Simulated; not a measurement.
# Molecular dynamics of Na15Cd4P8, charge -1

The input (input.yaml):

```yaml
accuracy: low
crystal:
  lattice:
    - [-4.987488, -2.879528, 8.505241]
    - [4.987488, -2.879528, 8.505241]
    - [0.0, 5.759055, 8.505241]
  atoms:
    - { symbol: Na, position: [0.7931285, 0.7931285, 0.7931285] }
    - { symbol: Na, position: [0.59309, 0.59309, 0.59309] }
    - { symbol: Na, position: [0.2068715, 0.2068715, 0.2068715] }
    - { symbol: Na, position: [0.40691, 0.40691, 0.40691] }
    - { symbol: Cd, position: [0.0, 0.0, 0.0] }
    - { symbol: P, position: [0.0939531, 0.0939531, 0.0939531] }
    - { symbol: P, position: [0.9060469, 0.9060469, 0.9060469] }
    - { symbol: Na, position: [0.2931285, 0.2931285, 0.7931285] }
    - { symbol: Na, position: [0.09309, 0.09309, 0.59309] }
    - { symbol: Na, position: [0.7068715, 0.7068715, 0.2068715] }
    - { symbol: Na, position: [0.90691, 0.90691, 0.40691] }
    - { symbol: Cd, position: [0.5, 0.5, 0.0] }
    - { symbol: P, position: [0.5939531, 0.5939531, 0.0939531] }
    - { symbol: P, position: [0.4060469, 0.4060469, 0.9060469] }
    - { symbol: Na, position: [0.2931285, 0.7931285, 0.2931285] }
    - { symbol: Na, position: [0.7068715, 0.2068715, 0.7068715] }
    - { symbol: Na, position: [0.90691, 0.40691, 0.90691] }
    - { symbol: Cd, position: [0.5, 0.0, 0.5] }
    - { symbol: P, position: [0.5939531, 0.0939531, 0.5939531] }
    - { symbol: P, position: [0.4060469, 0.9060469, 0.4060469] }
    - { symbol: Na, position: [0.7931285, 0.2931285, 0.2931285] }
    - { symbol: Na, position: [0.59309, 0.09309, 0.09309] }
    - { symbol: Na, position: [0.2068715, 0.7068715, 0.7068715] }
    - { symbol: Na, position: [0.40691, 0.90691, 0.90691] }
    - { symbol: Cd, position: [0.0, 0.5, 0.5] }
    - { symbol: P, position: [0.0939531, 0.5939531, 0.5939531] }
    - { symbol: P, position: [0.9060469, 0.4060469, 0.4060469] }
total_charge: -1
basis:
  ecutwfc: 420.0
kpoints:
  mp_grid: { grid: [1, 1, 1] }
hamiltonian:
  xc: pbe
scf:
  occupations: { method: fermi_dirac, width: 0.05 }
  lower_state_search: "off"
md:
  timestep: 2
  n_steps: 390
  ensemble: nvt_langevin
  temperature: 500.0
  initial_velocities: maxwell_boltzmann
  seed: 653019
  friction: 0.01
```

Command:

```bash
$ dft run input.yaml --threads 2 --pin off --max-ram 5120MiB --backend cpu --events-out ev --progress --plain --runs-dir out
```

It starts from an unrelaxed structure (largest force component 0.40 eV/Å).

Output, in part (step lines):

```
md step     0: t =     0.00 fs  T =   481.5 K  F+E_penalty+E_count = -61362.24764375 eV  E_kin = 1.680380 eV  (11 SCF iters)
md step     1: t =     2.00 fs  T =   491.8 K  F+E_penalty+E_count = -61362.25694963 eV  E_kin = 1.716306 eV  (7 SCF iters)
md step     2: t =     4.00 fs  T =   511.7 K  F+E_penalty+E_count = -61362.25588856 eV  E_kin = 1.785806 eV  (7 SCF iters)
md step     3: t =     6.00 fs  T =   499.4 K  F+E_penalty+E_count = -61362.24635789 eV  E_kin = 1.742755 eV  (7 SCF iters)
md step     4: t =     8.00 fs  T =   480.6 K  F+E_penalty+E_count = -61362.23108014 eV  E_kin = 1.677214 eV  (7 SCF iters)
md step     5: t =    10.00 fs  T =   519.9 K  F+E_penalty+E_count = -61362.20677431 eV  E_kin = 1.814379 eV  (5 SCF iters)
md step     6: t =    12.00 fs  T =   495.6 K  F+E_penalty+E_count = -61362.17268867 eV  E_kin = 1.729757 eV  (5 SCF iters)
md step     7: t =    14.00 fs  T =   516.3 K  F+E_penalty+E_count = -61362.13443884 eV  E_kin = 1.801947 eV  (5 SCF iters)
[... lines left out ...]
md step   390: t =   780.00 fs  T =   467.2 K  F+E_penalty+E_count = -61360.91431922 eV  E_kin = 1.630437 eV  (7 SCF iters)
```

The steps, from the saved trajectory:

```tsv
time (fs)	T (K)	potential energy less start (eV)
0	481	0.000
26	446	0.427
52	423	0.936
78	440	1.122
104	346	1.224
130	350	1.206
156	461	0.947
182	335	1.336
208	408	1.619
234	424	1.469
260	508	1.218
286	552	1.266
312	323	1.498
338	565	0.925
364	436	1.454
390	560	1.315
416	375	1.638
442	363	1.507
468	481	0.977
494	449	0.804
520	451	0.854
546	386	0.804
572	380	0.808
598	398	0.913
624	420	1.240
650	415	1.353
676	477	1.306
702	475	1.546
728	540	1.390
754	483	1.562
780	467	1.333
```

The run went to its last step. The mean temperature of the second half is 12 % below the set value. A run of 0.78 ps of so small a system gives no equilibrium averages. Limits of this set-up: coarse k mesh, no spin, though dangling bonds at a vacancy may carry it, a small cell, in which the defect meets its images, a typed lattice constant that wasn't relaxed here, low accuracy level, charged cell in a uniform background, uncorrected.

Mean squared displacements from the first frame to the last, about the centre of mass: Na 0.16 Å², Cd 0.08 Å², P 0.03 Å².

Last frame:

```xyz
27
Lattice="-4.9875 -2.8795 8.5052 4.9875 -2.8795 8.5052 0.0000 5.7591 8.5052" Properties=species:S:1:pos:R:3
Na -0.416 0.035 20.670
Na 0.107 -0.027 15.367
Na 0.722 -0.124 5.776
Na 0.125 0.083 10.408
Cd -0.138 -0.013 0.344
P 0.044 0.033 2.741
P -0.024 0.073 23.322
Na 0.136 3.099 11.829
Na 0.069 2.960 6.642
Na -0.129 -3.064 14.079
Na 0.145 -2.604 19.321
Cd 0.059 -3.276 8.550
P 0.061 -2.831 10.994
P 0.071 2.709 14.657
Na 2.649 -1.527 12.043
Na -2.352 1.514 14.032
Na -2.353 1.799 18.867
Cd -2.569 1.497 8.823
P -2.233 1.559 11.207
P 2.543 -1.308 14.813
Na -1.896 -1.185 12.175
Na -2.154 -1.088 6.641
Na 2.683 1.536 13.976
Na 2.238 1.208 19.564
Cd 2.624 1.449 8.558
P 2.598 1.640 10.957
P -2.352 -1.417 14.698
```

The run took 18 min on 2 threads of AMD EPYC 7B13 (Zen 3), with other jobs on the host, peak memory 0.91 GiB.
